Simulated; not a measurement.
The system is VClO.

```
V Cl O
1.0
     3.30000    0.00000    0.00000
     0.00000    3.78000    0.00000
     0.00000    0.00000    7.91000
V Cl O
2 2 2
Cartesian
  1.6500 0.0000 7.0019
  0.0000 1.8900 0.9081
  0.0000 0.0000 5.3163
  1.6500 1.8900 2.5937
  0.0000 0.0000 0.3623
  1.6500 1.8900 7.5477
```

Base run:

```yaml
Program: an electronic-structure code
Functional: BLYP
Potentials_or_basis: built-in PAW
Cutoff: 420 eV
Density_cutoff: 1680 eV
k_mesh: 6 × 5 × 3
Occupations: fermi-dirac, width 0.05 eV
Spin: collinear spin, ferromagnetic start
Starting_moments: "[2.0, 2.0, 0.0, 0.0, 0.0, 0.0] μB"
```

Its results: band gap on the k mesh none (metal or under the smearing width); pressure 5.8 GPa; net moment 4.00 μB per cell; site moments V +1.51; Cl +0.00; O +0.00 μB; largest force 0.342 eV/Å.

Task: After a change of settings the same cell gave: band gap on the k mesh 0.30 eV, indirect (least direct gap 0.31 eV); pressure 1.0 GPa; net moment 4.00 μB per cell; site moments V +1.53; Cl +0.00; O +0.01 μB; largest force 0.117 eV/Å. Which change was it?
A. functional from BLYP to LDA; k mesh from 6 × 5 × 3 to 8 × 7 × 4
B. functional from BLYP to LDA; k mesh from 6 × 5 × 3 to 7 × 6 × 3
C. functional from BLYP to PBEsol; k mesh from 6 × 5 × 3 to 7 × 6 × 3
D. functional from BLYP to r2SCAN; cutoff from 420 eV to 500 eV; density cutoff from 1680 eV to 2000 eV

Result: D.

r2SCAN gives the wider gap, since meta-GGAs in the generalised Kohn-Sham scheme recover part of the derivative discontinuity.

Caveats: the PAW data sets come from PBE, with cores solved anew for the run's functional, which leaves a small shift of forces and pressure; the potentials were made for another functional, which shifts forces and pressure (some runs); semilocal functionals often make such compounds metallic where correlation or magnetic order opens a gap, which also shifts bond lengths (some runs); the magnetic or orbital state may not be the lowest (some runs); the k mesh misses the band edges, so the gap on the mesh is wider than the one along the path (some runs).

Not every run made on this cell is shown here.

Wall time of the runs with 6 atoms in the input: BLYP band structure, 20 s on 2 threads; LDA band structure (2 runs), 49 to 89 s each on one thread; PBEsol band structure (2 runs), 68 to 95 s each on one thread; r2SCAN band structure (2 runs), 57 s to 3.5 min each on 1 to 2 threads. They ran on Arm Neoverse V2 or Intel Xeon at 2.3 GHz. Launch command of the longest: `dft run input.yaml --threads 1 --pin off --max-ram 3584MiB --backend cpu --events-out ev --progress --plain --runs-dir out`. This isn't a like-for-like benchmark. The hosts were shared with other jobs. The program was a development build.
